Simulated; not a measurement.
The system is BaThO3.

```
Th Ba O
1.0
     4.48000    0.00000    0.00000
     0.00000    4.48000    0.00000
     0.00000    0.00000    4.48000
Th Ba O
1 1 3
Cartesian
  2.2400 2.2400 2.2400
  0.0000 0.0000 0.0000
  2.2400 0.0000 2.2400
  0.0000 2.2400 2.2400
  2.2400 2.2400 0.0000
```

```yaml
Program: an electronic-structure code
Task: relaxation of cell and atoms
Functional: revPBE
Potentials_or_basis: built-in PAW earlier set
Cutoff: "930 eV (not typed: the program's choice for these potentials)"
k_mesh: 6 × 6 × 6
Occupations: fermi-dirac, width 0.05 eV
Spin: non-collinear spin, ferromagnetic start
Starting_moments: "[[0.354, 0.354, 0.0], [0.0, 0.0, 0.0], [0.0, 0.0, 0.0], [0.0, 0.0, 0.0], [0.0, 0.0, 0.0]] μB"
```

At the start: volume 17.98 Å³/atom.

Question: How do energy, volume and symmetry change on relaxing?

Answer: It ends after 5 steps and the volume is 19.73 Å³/atom (+9.7 %); space group Pm-3m (No. 221, to 0.05 Å); moment 0.00 μB per cell.

Step by step:
| step | energy change (eV) | largest force (eV/Å) | volume (Å³) |
| --- | --- | --- | --- |
| 1 | 0.0000 | 0.0000 | 89.92 |
| 2 | -0.2176 | 0.0000 | 103.72 |
| 3 | -0.2962 | 0.0000 | 99.31 |
| 4 | -0.2977 | 0.0000 | 98.65 |
| 5 | -0.2980 | 0.0000 | 98.65 |

Final structure:
```xyz
5
Lattice="4.6206 0.0000 0.0000 0.0000 4.6206 0.0000 0.0000 0.0000 4.6206" Properties=species:S:1:pos:R:3 pbc="T T T"
Th    2.3103    2.3103    2.3103
Ba    0.0000    0.0000    0.0000
O     2.3103    0.0000    2.3103
O     0.0000    2.3103    2.3103
O     2.3103    2.3103    0.0000
```

Caveat: the plane-wave basis is chosen anew once the cell has moved, so the energies of steps on either side of that aren't comparable; the PAW data sets come from PBE, with cores solved anew for the run's functional, which leaves a small shift of forces and pressure; the starting moments weren't kept.

Cost: the revPBE cell relaxation behind this (5 atoms in its input) took 3.7 min of wall time on 2 threads of Arm Neoverse V2, with a peak memory of 1.7 GiB. Command: `dft run input.yaml --threads 2 --pin off --max-ram 5120MiB --backend cpu --events-out ev --progress --plain --runs-dir out`. The host was shared, so the time is rough. The program was a development build.
